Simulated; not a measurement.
# TiCo2: tests of the settings

This session on TiCo2 sets out to test the mixing preconditioner.

Program: an electronic-structure code. Level of theory: DFT r2SCAN, scalar-relativistic, plane waves, PAW. These are calculated values, not measurements.

3 further runs of the same task are left out: 1 for a broken database entry, 1 that didn't finish, 1 set aside as unsound or not needed. Runs told in other sessions of the task aren't counted.

## 1. Starting point

The structure is cubic, space group Fd-3m (No. 227). Conventional cell: a = 6.704 Å, b = 6.704 Å, c = 6.704 Å, α = 90.00°, β = 90.00°, γ = 90.00°. Ti (site symmetry -43m) is surrounded by 12 Co at 2.78 Å and 4 Ti at 2.90 Å. Co (site symmetry -3m) is surrounded by 6 Co at 2.37 Å and 6 Ti at 2.78 Å.

Structure file:

```cif
data_structure
_symmetry_space_group_name_H-M 'P 1'
_symmetry_Int_Tables_number 1
_cell_length_a 4.7404
_cell_length_b 4.7404
_cell_length_c 4.7404
_cell_angle_alpha 60.000
_cell_angle_beta 60.000
_cell_angle_gamma 60.000
_cell_volume 75.33
loop_
_atom_site_label
_atom_site_type_symbol
_atom_site_fract_x
_atom_site_fract_y
_atom_site_fract_z
_atom_site_occupancy
Ti1 Ti 0.50000 0.50000 0.50000 1
Ti2 Ti 0.75000 0.75000 0.75000 1
Co1 Co 0.12500 0.12500 0.12500 1
Co2 Co 0.62500 0.12500 0.12500 1
Co3 Co 0.12500 0.12500 0.62500 1
Co4 Co 0.12500 0.62500 0.12500 1
```

The structure comes from the Crystallography Open Database; it is used as listed.

## 2. The base run, which the others are set against

input.yaml reads:

```yaml
crystal:
  lattice:
    - [0.0, 3.352, 3.352]
    - [3.352, 0.0, 3.352]
    - [3.352, 3.352, 0.0]
  atoms:
    - { symbol: Ti, position: [0.5, 0.5, 0.5], spin: -0.75 }
    - { symbol: Ti, position: [0.75, 0.75, 0.75], spin: -0.75 }
    - { symbol: Co, position: [0.125, 0.125, 0.125], spin: 1.7 }
    - { symbol: Co, position: [0.625, 0.125, 0.125], spin: 1.7 }
    - { symbol: Co, position: [0.125, 0.125, 0.625], spin: 1.7 }
    - { symbol: Co, position: [0.125, 0.625, 0.125], spin: 1.7 }
basis:
  ecutwfc: 500
kpoints:
  mp_grid: { grid: [10, 10, 10] }
hamiltonian:
  xc: r2scan
scf:
  occupations: { method: gaussian, width: 0.1 }
output:
  forces: true
  stress: true
  eigenvalues: true
  populations: true
  write_density: true
  write_potential: true
  elf: true
  volumetric_format: npy
magnetization:
  spin_polarized: true
```

It was run beforehand and gave: -4256.0563 eV/atom at zero smearing, pressure -1.32 GPa, largest force 0.000 eV/Å, no gap on the mesh, site moments Ti -0.67 (×2), Co +1.55 (×4) μB, in 23 SCF cycles and 2.2 min.

## 3. Mixing preconditioner set to none

input.yaml reads:

```yaml
crystal:
  lattice:
    - [0.0, 3.352, 3.352]
    - [3.352, 0.0, 3.352]
    - [3.352, 3.352, 0.0]
  atoms:
    - { symbol: Ti, position: [0.5, 0.5, 0.5], spin: -0.73 }
    - { symbol: Ti, position: [0.75, 0.75, 0.75], spin: -0.73 }
    - { symbol: Co, position: [0.125, 0.125, 0.125], spin: 1.71 }
    - { symbol: Co, position: [0.625, 0.125, 0.125], spin: 1.71 }
    - { symbol: Co, position: [0.125, 0.125, 0.625], spin: 1.71 }
    - { symbol: Co, position: [0.125, 0.625, 0.125], spin: 1.71 }
basis:
  ecutwfc: 500
kpoints:
  mp_grid: { grid: [10, 10, 10] }
hamiltonian:
  xc: r2scan
scf:
  occupations: { method: gaussian, width: 0.1 }
  mixing: { preconditioner: none }
  max_iter: 120
  lower_state_search: "off"
  initial_density: { chi_scale: 0, normalization: atom }
output:
  forces: true
  stress: true
  eigenvalues: true
  populations: true
magnetization:
  spin_polarized: true
```

Launch:

```bash
$ dft run input.yaml --threads 1 --pin off --max-ram 2560MiB --backend cpu --events-out ev --progress --plain --runs-dir out
```

The program printed:

```text
Warning: RAYON_NUM_THREADS=1 ignored (pool sized by the plan → 1); use --threads N
Engine: dft, x86_64-unknown-linux-gnu
Pseudopotentials: kind: paw
Pseudopotential: Ti, paw, valence charge 12, recommended cutoff 500 eV (meta_gga), Ti.paw
Pseudopotential: Co, paw, valence charge 17, recommended cutoff 500 eV (meta_gga), Co.paw
Functional definition: r2SCAN
  parameter k0 = 0.174
  parameter k1 = 0.065
  parameter a1 = 4.9479
  exchange = r2scan_x(k0 = k0, k1 = k1, a1 = a1)
  correlation = r2scan_c
Crystal: 6 atoms, lattice volume = 75.326 Å³
Basis set: ecut = 500 eV, 1917 PW (Γ), exchange–correlation on 144×144×144 points (64 copies of the dense FFT grid, shifted against one another)
Bands: 61, of which v1, the nominal top of the filled ones, is band 46 counted from 1 (45 counted from 0)
Symmetry: 48 space group operations
Space group: Fd-3m (ITA 227), of the structure as read, at distance tolerance 4.2e-5 Å
Magnetic group: BNS 227.128 (UNI 1630), of the structure as read, at distance tolerance 4.2e-5 Å
k-points: 47 of 1000
Non-local potential: Ti, projectors of the file, l = 0: 3, l = 1: 2, l = 2: 3, l = 3: 1
Non-local potential: Co, projectors of the file, l = 0: 3, l = 1: 2, l = 2: 3, l = 3: 1
PAW form: soft (Blöchl's): semilocal exchange-correlation on the pseudo side does not see the compensation charge
PAW frozen core: Ti, regenerated for the run's functional (the file was generated under x = pbe(κ = 0.804, μ = 0.2195149727645171), c = pbe(β = 0.06672455060314922))
PAW frozen core: Co, regenerated for the run's functional (the file was generated under x = pbe(κ = 0.804, μ = 0.2195149727645171), c = pbe(β = 0.06672455060314922))
PAW one-centre angular grid: Ti, 590 points (default); XC on 160 Gauss nodes
PAW one-centre angular grid: Co, 590 points (default); XC on 160 Gauss nodes
Initial density: superposition of atomic densities (neutral atoms: chi_scale 0, normalization atom)
Starting moments: Σ|m| = 8.3 μB on 6 of 6 sites
Initial wavefunctions: pseudopotential atomic-orbital guess
Functional: x = r2scan, c = r2scan; τ floored in thin density (d = 2e-4 eV/Å³)
SCF iter   1: F=-25504.224457 eV  HF=-25539.401296 eV  |F-HF|=3.52e1  |Δ(HF+E_count)|=         —  Δρ=1.46e-1 (↑4.22e-2 ↓1.46e-1)  dr2=3.96e1  dr2_τ=4.32e-1  dr2_m=2.65e0  M=2.881 μB ∫|m|=4.669 μB  β_m=0.30  ethr=3.10e-3  ⟨swp⟩=4.8  Hψ=17207  notcnv=0  defer=37
SCF iter   2: F=-24885.079057 eV  HF=-25568.340700 eV  |F-HF|=6.83e2  |Δ(HF+E_count)|=    2.89e1  Δρ=4.64e-1 (↑4.64e-1 ↓4.30e-1)  dr2=7.36e2  dr2_τ=3.70e0  dr2_m=4.70e-1  M=4.659 μB ∫|m|=6.099 μB  β_m=0.30  ethr=3.10e-3  ⟨swp⟩=4.0  Hψ=14471  notcnv=0  defer=570  κ⁻¹=1.0e0(r=1)
SCF iter   3: F=-25524.916783 eV  HF=-25535.582488 eV  |F-HF|=1.07e1  |Δ(HF+E_count)|=    3.28e1  Δρ=7.30e-2 (↑3.29e-2 ↓7.30e-2)  dr2=1.32e1  dr2_τ=4.74e0  dr2_m=4.51e-1  M=3.208 μB ∫|m|=5.328 μB  β_m=0.30  ethr=3.10e-3  ⟨swp⟩=3.2  Hψ=13133  notcnv=0  defer=455  κ⁻¹=3.8e-5(r=2)
SCF iter   4: F=-25520.617191 eV  HF=-25536.762978 eV  |F-HF|=1.61e1  |Δ(HF+E_count)|=    1.18e0  Δρ=9.55e-2 (↑3.65e-2 ↓9.55e-2)  dr2=1.81e1  dr2_τ=1.55e-1  dr2_m=8.50e-1  M=4.546 μB ∫|m|=7.419 μB  β_m=1.00  ethr=3.10e-3  ⟨swp⟩=2.5  Hψ=9893  notcnv=0  defer=648  κ⁻¹=6.1e-6(r=3)
SCF iter   5: F=-25522.954454 eV  HF=-25536.954257 eV  |F-HF|=1.40e1  |Δ(HF+E_count)|=   1.91e-1  Δρ=1.01e-1 (↑2.91e-2 ↓1.01e-1)  dr2=1.56e1  dr2_τ=1.58e-1  dr2_m=1.22e0  M=3.032 μB ∫|m|=5.831 μB  β_m=0.30  ethr=3.10e-3  ⟨swp⟩=3.1  Hψ=10689  notcnv=0  defer=550  κ⁻¹=3.5e-6(r=4)
SCF iter   6: F=-25534.636666 eV  HF=-25536.115672 eV  |F-HF|=1.48e0  |Δ(HF+E_count)|=   8.39e-1  Δρ=2.88e-2 (↑1.44e-2 ↓2.88e-2)  dr2=1.84e0  dr2_τ=5.44e-2  dr2_m=7.03e-2  M=3.538 μB ∫|m|=6.589 μB  β_m=0.30  ethr=3.10e-3  ⟨swp⟩=2.2  Hψ=7801  notcnv=0  defer=672  κ⁻¹=4.3e-7(r=5)
SCF iter   7: F=-25535.405576 eV  HF=-25536.191150 eV  |F-HF|=7.86e-1  |Δ(HF+E_count)|=   7.55e-2  Δρ=1.65e-2 (↑1.31e-2 ↓1.65e-2)  dr2=9.52e-1  dr2_τ=6.96e-3  dr2_m=9.61e-3  M=3.581 μB ∫|m|=6.783 μB  β_m=0.30  ethr=1.99e-3  ⟨swp⟩=2.0  Hψ=6265  notcnv=0  defer=665  κ⁻¹=1.4e-7(r=6)
SCF iter   8: F=-25536.180023 eV  HF=-25536.192379 eV  |F-HF|=1.24e-2  |Δ(HF+E_count)|=   1.23e-3  Δρ=1.23e-2 (↑8.95e-3 ↓1.23e-2)  dr2=8.82e-2  dr2_τ=5.86e-3  dr2_m=6.76e-2  M=3.754 μB ∫|m|=7.299 μB  β_m=1.00  ethr=1.03e-3  ⟨swp⟩=2.3  Hψ=7741  notcnv=0  defer=671  κ⁻¹=2.2e-8(r=7)
SCF iter   9: F=-25536.255565 eV  HF=-25536.208467 eV  |F-HF|=4.71e-2  |Δ(HF+E_count)|=   1.61e-2  Δρ=6.92e-3 (↑2.92e-3 ↓6.92e-3)  dr2=2.25e-2  dr2_τ=3.32e-4  dr2_m=1.52e-2  M=3.757 μB ∫|m|=7.563 μB  β_m=1.00  ethr=9.59e-5  ⟨swp⟩=2.2  Hψ=8755  notcnv=0  defer=604  κ⁻¹=1.1e-8(r=8)
SCF iter  10: F=-25536.233829 eV  HF=-25536.237255 eV  |F-HF|=3.43e-3  |Δ(HF+E_count)|=   2.88e-2  Δρ=8.74e-3 (↑2.23e-3 ↓8.74e-3)  dr2=6.96e-2  dr2_τ=4.69e-4  dr2_m=1.49e-2  M=3.804 μB ∫|m|=7.797 μB  β_m=1.20  ethr=2.44e-5  ⟨swp⟩=1.9  Hψ=7113  notcnv=0  defer=552
Mixer restart at iter 10: flushing history
spin-set hold released at iteration 10 (site moments contracting): the magnetisation degrees of freedom join the quasi-Newton model from the next iteration; the mixer history was flushed
SCF iter  11: F=-25535.443134 eV  HF=-25536.302176 eV  |F-HF|=8.59e-1  |Δ(HF+E_count)|=   6.49e-2  Δρ=2.37e-2 (↑1.07e-2 ↓2.37e-2)  dr2=9.79e-1  dr2_τ=4.62e-3  dr2_m=3.19e-2  M=3.629 μB ∫|m|=7.551 μB  β_m=1.20  ethr=2.44e-5  ⟨swp⟩=2.2  Hψ=9436  notcnv=0  defer=525  κ⁻¹=1.0e0(r=1)
SCF iter  12: F=-25536.290570 eV  HF=-25536.260723 eV  |F-HF|=2.98e-2  |Δ(HF+E_count)|=   4.15e-2  Δρ=5.53e-3 (↑1.97e-3 ↓5.53e-3)  dr2=1.59e-2  dr2_τ=1.23e-4  dr2_m=7.42e-3  M=3.827 μB ∫|m|=7.913 μB  β_m=1.20  ethr=2.44e-5  ⟨swp⟩=2.5  Hψ=10155  notcnv=0  defer=564  κ⁻¹=3.1e-4(r=2)
SCF iter  13: F=-25536.302999 eV  HF=-25536.282913 eV  |F-HF|=2.01e-2  |Δ(HF+E_count)|=   2.22e-2  Δρ=4.86e-3 (↑1.56e-3 ↓4.86e-3)  dr2=1.44e-2  dr2_τ=1.10e-4  dr2_m=4.93e-3  M=3.884 μB ∫|m|=8.043 μB  β_m=1.20  ethr=1.73e-5  ⟨swp⟩=1.8  Hψ=6970  notcnv=0  defer=559  κ⁻¹=8.0e-5(r=3)
SCF iter  14: F=-25536.336621 eV  HF=-25536.329744 eV  |F-HF|=6.88e-3  |Δ(HF+E_count)|=   4.68e-2  Δρ=1.71e-3 (↑1.03e-3 ↓1.71e-3)  dr2=1.77e-3  dr2_τ=1.90e-5  dr2_m=1.64e-4  M=4.034 μB ∫|m|=8.354 μB  β_m=1.20  ethr=1.57e-5  ⟨swp⟩=2.3  Hψ=9877  notcnv=0  defer=559  κ⁻¹=7.3e-6(r=4)
SCF iter  15: F=-25536.341572 eV  HF=-25536.337535 eV  |F-HF|=4.04e-3  |Δ(HF+E_count)|=   7.79e-3  Δρ=1.39e-3 (↑9.33e-4 ↓1.39e-3)  dr2=4.58e-4  dr2_τ=1.20e-5  dr2_m=2.85e-4  M=4.072 μB ∫|m|=8.384 μB  β_m=1.20  ethr=1.92e-6  ⟨swp⟩=2.2  Hψ=9573  notcnv=0  defer=556  κ⁻¹=7.0e-6(r=5)
SCF iter  16: F=-25536.343755 eV  HF=-25536.338763 eV  |F-HF|=4.99e-3  |Δ(HF+E_count)|=   1.23e-3  Δρ=2.99e-3 (↑1.69e-3 ↓2.99e-3)  dr2=2.02e-3  dr2_τ=4.08e-5  dr2_m=3.57e-3  M=4.172 μB ∫|m|=8.615 μB  β_m=1.20  ethr=4.98e-7  ⟨swp⟩=3.1  Hψ=12340  notcnv=0  defer=556  κ⁻¹=6.7e-6(r=6)
SCF iter  17: F=-25536.346464 eV  HF=-25536.344662 eV  |F-HF|=1.80e-3  |Δ(HF+E_count)|=   5.90e-3  Δρ=1.16e-3 (↑5.92e-4 ↓1.16e-3)  dr2=4.86e-4  dr2_τ=5.36e-6  dr2_m=4.25e-4  M=4.151 μB ∫|m|=8.531 μB  β_m=1.20  ethr=4.98e-7  ⟨swp⟩=2.1  Hψ=10697  notcnv=0  defer=478  κ⁻¹=2.6e-6(r=7)
SCF iter  18: F=-25536.347197 eV  HF=-25536.346715 eV  |F-HF|=4.82e-4  |Δ(HF+E_count)|=   2.05e-3  Δρ=6.71e-4 (↑4.23e-4 ↓6.71e-4)  dr2=4.68e-5  dr2_τ=4.99e-6  dr2_m=1.46e-4  M=4.127 μB ∫|m|=8.424 μB  β_m=1.20  ethr=4.98e-7  ⟨swp⟩=2.0  Hψ=9997  notcnv=0  defer=478  κ⁻¹=4.4e-7(r=8)
SCF iter  19: F=-25536.347955 eV  HF=-25536.347650 eV  |F-HF|=3.05e-4  |Δ(HF+E_count)|=   9.35e-4  Δρ=3.72e-4 (↑3.36e-4 ↓3.72e-4)  dr2=9.53e-6  dr2_τ=1.42e-6  dr2_m=7.35e-5  M=4.132 μB ∫|m|=8.351 μB  β_m=1.20  ethr=5.09e-8  ⟨swp⟩=2.9  Hψ=10667  notcnv=0  defer=489  κ⁻¹=3.2e-7(r=8)
SCF iter  20: F=-25536.348188 eV  HF=-25536.348108 eV  |F-HF|=7.98e-5  |Δ(HF+E_count)|=   4.58e-4  Δρ=8.82e-5 (↑6.15e-5 ↓8.82e-5)  dr2=9.07e-6  dr2_τ=9.99e-8  dr2_m=4.15e-7  M=4.140 μB ∫|m|=8.345 μB  β_m=1.20  ethr=1.04e-8  ⟨swp⟩=2.9  Hψ=10600  notcnv=0  defer=488  κ⁻¹=2.3e-5(r=8)
SCF iter  21: F=-25536.348225 eV  HF=-25536.348215 eV  |F-HF|=1.01e-5  |Δ(HF+E_count)|=   1.07e-4  Δρ=1.43e-4 (↑7.59e-5 ↓1.43e-4)  dr2=3.83e-6  dr2_τ=1.02e-7  dr2_m=7.86e-6  M=4.141 μB ∫|m|=8.349 μB  β_m=1.20  ethr=9.86e-9  ⟨swp⟩=2.1  Hψ=9732  notcnv=0  defer=488  κ⁻¹=8.4e-6(r=8)
SCF iter  22: F=-25536.348231 eV  HF=-25536.348226 eV  |F-HF|=4.32e-6  |Δ(HF+E_count)|=   1.13e-5  Δρ=1.37e-5 (↑5.01e-6 ↓1.37e-5)  dr2=7.35e-8  dr2_τ=3.39e-9  dr2_m=3.49e-8  M=4.139 μB ∫|m|=8.343 μB  β_m=1.20  ethr=1.09e-10  ⟨swp⟩=9.5  Hψ=28544  notcnv=0  κ⁻¹=3.5e-6(r=8)
SCF iter  23: F=-25536.348232 eV  HF=-25536.348230 eV  |F-HF|=1.66e-6  |Δ(HF+E_count)|=   3.89e-6  Δρ=1.48e-5 (↑7.94e-6 ↓1.48e-5)  dr2=7.29e-8  dr2_τ=1.47e-9  dr2_m=7.81e-8  M=4.139 μB ∫|m|=8.345 μB  β_m=1.20  ethr=7.99e-11  ⟨swp⟩=5.1  Hψ=22009  notcnv=0  κ⁻¹=2.8e-7(r=8)
SCF iter  24: F=-25536.348232 eV  HF=-25536.348231 eV  |F-HF|=8.81e-7  |Δ(HF+E_count)|=   1.15e-6  Δρ=7.37e-6 (↑6.84e-6 ↓7.37e-6)  dr2=2.47e-8  dr2_τ=7.15e-10  dr2_m=2.14e-8  M=4.139 μB ∫|m|=8.345 μB  β_m=1.20  ethr=7.92e-11  ⟨swp⟩=4.2  Hψ=17184  notcnv=0  κ⁻¹=9.9e-7(r=8)
SCF iter  25: F=-25536.348233 eV  HF=-25536.348232 eV  |F-HF|=1.06e-7  |Δ(HF+E_count)|=   1.12e-6  Δρ=9.02e-6 (↑4.48e-6 ↓9.02e-6)  dr2=2.22e-8  dr2_τ=2.44e-10  dr2_m=2.96e-8  M=4.138 μB ∫|m|=8.345 μB  β_m=1.20  ethr=2.69e-11  ⟨swp⟩=5.2  Hψ=21436  notcnv=0  κ⁻¹=6.3e-7(r=8)
SCF iter  26: F=-25536.348233 eV  HF=-25536.348233 eV  |F-HF|=1.10e-8  |Δ(HF+E_count)|=   1.55e-7  Δρ=1.74e-6 (↑1.19e-6 ↓1.74e-6)  dr2=1.53e-9  dr2_τ=3.57e-11  dr2_m=3.69e-10  M=4.138 μB ∫|m|=8.344 μB  ethr=2.42e-11  ⟨swp⟩=4.0  Hψ=16614  notcnv=0
SCF 1 converged in 26 iterations: F = -25536.348233 eV  dr2 = 1.53e-9
this state was not tested for a lower state beside it, because the mixer in use, unlike msr1, does not test its closes by its own steps (another_mixer; see scf.mixing.algorithm and scf.lower_state_search)
SCF converged after 26 iterations
Magnetization: 4.1375 μB (48.0688 up, 43.9312 down)
Absolute magnetization: 8.3457 μB (∫|ρ↑−ρ↓|, with the PAW one-centre terms)
Spin contamination: 1.2117 ħ² per cell (⟨S²⟩ above its minimum at these occupations)
Per-site moments (μB) at R_I (Å): [(-0.6651144009481588, 1.1464742744061027), (-0.6651144009481582, 1.1464742744061027), (1.5542610489643212, 0.9777165463466391), (1.5542610489643214, 0.9777165463466391), (1.554261048964322, 0.9777165463466391), (1.554261048964321, 0.9777165463466391)]
Free energy (F): -25536.348233 eV
Harris-Foulkes:  -25536.348233 eV  (|F-HF|=1.10e-8)
Internal energy: -25536.327736 eV  (E = F + TS)
E sigma→0 (E₀):  -25536.337984 eV
Entropy (-TS):   -0.020497 eV (-3.416 meV/atom)
Fermi energy:    17.249721 eV
--- Per-component energies (eV) ---
  E_band       = -1452.062148
  E_kinetic    = 2367.433067
  E_local      = -14358.465202  (includes V_loc(G=0)·N_el)
  E_nonlocal   = 1827.349122
  E_hartree    = 6103.013294
  E_xc         = -820.306691
  E_vxc        = -1191.423113  (∫ρ·V_xc dr)
  E_paw        = -8202.775842  (= ΣΔE_a)
  E_vpaw       = -2380.725445  (= ΣTr[D̂ρ^β])
  E_aug_tail   = 0.000334  (compensation charges beyond the density's cutoff)
  E_vtau       = 77.745392  (kinetic-family band-sum trace: ∫τ·v_τ [+ j·A + Jᵃ·Aᵃ] dr)
  E_ewald      = -12450.888079
  E_core_change = -1.687739  (= ΣΔE_core)
  E_smearing   = -0.020497  (= −TS)
  E_closure    = 0.000000  (closes the sum)
  Σ components = -25536.348233   (vs F -25536.348233, Δ=0.00e0)
--- Forces (eV/Å), atoms counted from 1 ---
  atom   1  Ti     0.00000000     0.00000000     0.00000000
  atom   2  Ti     0.00000000    -0.00000000    -0.00000000
  atom   3  Co     0.00000000    -0.00000000    -0.00000000
  atom   4  Co     0.00000000    -0.00000000    -0.00000000
  atom   5  Co     0.00000000    -0.00000000    -0.00000000
  atom   6  Co     0.00000000    -0.00000000     0.00000000
  max |Σ_I F_I| component: 2.31e-18 eV/Å
--- Stress (GPa, compression-positive) ---
       -1.322523      -0.000000      -0.000000
       -0.000000      -1.322523       0.000000
       -0.000000       0.000000      -1.322523
  P = ⅓ Tr σ = -1.3225 GPa (-13.225 kbar)
--- Band table (eV; the first three rows and the last of 94) ---
  k-point 0 ↑: bands = ["-83.0243", "-82.9605", "-82.9605", "-82.9605", "-45.0330", "-44.8951", "-44.8951", "-44.8951", "-44.8533", "-44.8533", "-44.7033", "-44.7033", "-44.7033", "-44.5932", "-44.5932", "-44.5932", "-42.0171", "-41.9356", "-17.2485", "-17.2485", "-17.2485", "-17.0673", "-17.0673", "-17.0673", "8.5293", "11.4424", "12.0533", "12.0533", "12.0533", "12.8619", "12.8619", "12.8619", "13.1378", "13.1378", "14.7820", "14.7820", "14.8040", "14.8040", "14.8040", "15.1536", "15.1536", "15.1536", "15.9358", "15.9358", "16.4445", "16.4445", "16.4445", "16.5345", "16.5345", "16.5345", "18.1397", "18.1397", "18.1397", "18.2532", "19.9088", "19.9088", "22.9872", "22.9872", "22.9872", "25.0214", "25.0214"]
  k-point 1 ↑: bands = ["-83.0232", "-82.9617", "-82.9606", "-82.9606", "-45.0261", "-44.8931", "-44.8921", "-44.8921", "-44.8517", "-44.8517", "-44.7066", "-44.7066", "-44.7033", "-44.6024", "-44.5945", "-44.5945", "-42.0154", "-41.9371", "-17.2505", "-17.2505", "-17.2480", "-17.0684", "-17.0652", "-17.0652", "8.6445", "11.4913", "12.0626", "12.0874", "12.0874", "12.8319", "12.8901", "12.8901", "13.1609", "13.1609", "14.6893", "14.6893", "14.7847", "14.7847", "14.8000", "15.0387", "15.0898", "15.0898", "15.8727", "15.8727", "16.3279", "16.3279", "16.4039", "16.4444", "16.8725", "16.8725", "17.4618", "18.1064", "18.1064", "18.8930", "19.8907", "19.8907", "22.3694", "22.8837", "22.8837", "25.0904", "25.0904"]
  k-point 2 ↑: bands = ["-83.0199", "-82.9650", "-82.9606", "-82.9606", "-45.0079", "-44.8859", "-44.8851", "-44.8851", "-44.8457", "-44.8457", "-44.7167", "-44.7167", "-44.7033", "-44.6289", "-44.5976", "-44.5976", "-42.0107", "-41.9413", "-17.2556", "-17.2556", "-17.2474", "-17.0706", "-17.0601", "-17.0601", "8.9805", "11.6147", "12.0966", "12.1837", "12.1837", "12.7502", "12.9636", "12.9636", "13.2406", "13.2406", "14.4356", "14.4356", "14.7254", "14.7444", "14.7444", "14.7897", "14.9516", "14.9516", "15.6002", "15.6002", "15.8071", "16.4442", "16.6294", "16.6294", "17.0758", "17.2082", "17.2082", "18.0219", "18.0219", "19.4681", "19.8552", "19.8552", "21.3767", "22.5474", "22.5474", "24.8223", "24.8223"]
  k-point 46 ↓: bands = ["-80.5233", "-80.5233", "-80.4882", "-80.4882", "-42.7387", "-42.7387", "-42.4878", "-42.4878", "-42.3938", "-42.3938", "-42.3426", "-42.3426", "-42.3381", "-42.3381", "-42.2754", "-42.2754", "-42.2047", "-42.2047", "-18.0608", "-18.0608", "-17.9231", "-17.9231", "-17.7845", "-17.7845", "11.5441", "11.5441", "12.7269", "12.7269", "14.0587", "14.0587", "14.2558", "14.2558", "14.8181", "14.8181", "15.0834", "15.0834", "15.2470", "15.2470", "15.6265", "15.6265", "15.8245", "15.8245", "16.7030", "16.7030", "17.7810", "17.7810", "17.8458", "17.8458", "18.1075", "18.1075", "18.5079", "18.5079", "19.2373", "19.2373", "19.3097", "19.3097", "19.5461", "19.5461", "22.9902", "22.9902", "26.2649"]
--- Löwdin populations: 6 sites ---
  site symbol       q [e]    m [muB]
     0     Ti     11.8268    -0.8272
     1     Ti     11.8268    -0.8272
     2     Co     16.7685     1.5362
     3     Co     16.7685     1.5362
     4     Co     16.7685     1.5362
     5     Co     16.7685     1.5362
  spilling = 0.013833 (of n_electrons = 92.000000)
```

Wall time 2.2 min (1 thread of Intel Xeon at 2.70GHz, shared host); peak memory 0.84 GiB.

Read-out: -4256.0563 eV/atom at zero smearing, pressure -1.32 GPa and no gap on the mesh. Site moments in spheres: Ti -0.67 (×2), Co +1.55 (×4) μB; cell moment 4.14 μB. The log warns that the state wasn't tested for a lower one.

(Part 1 of 4 ends here.)
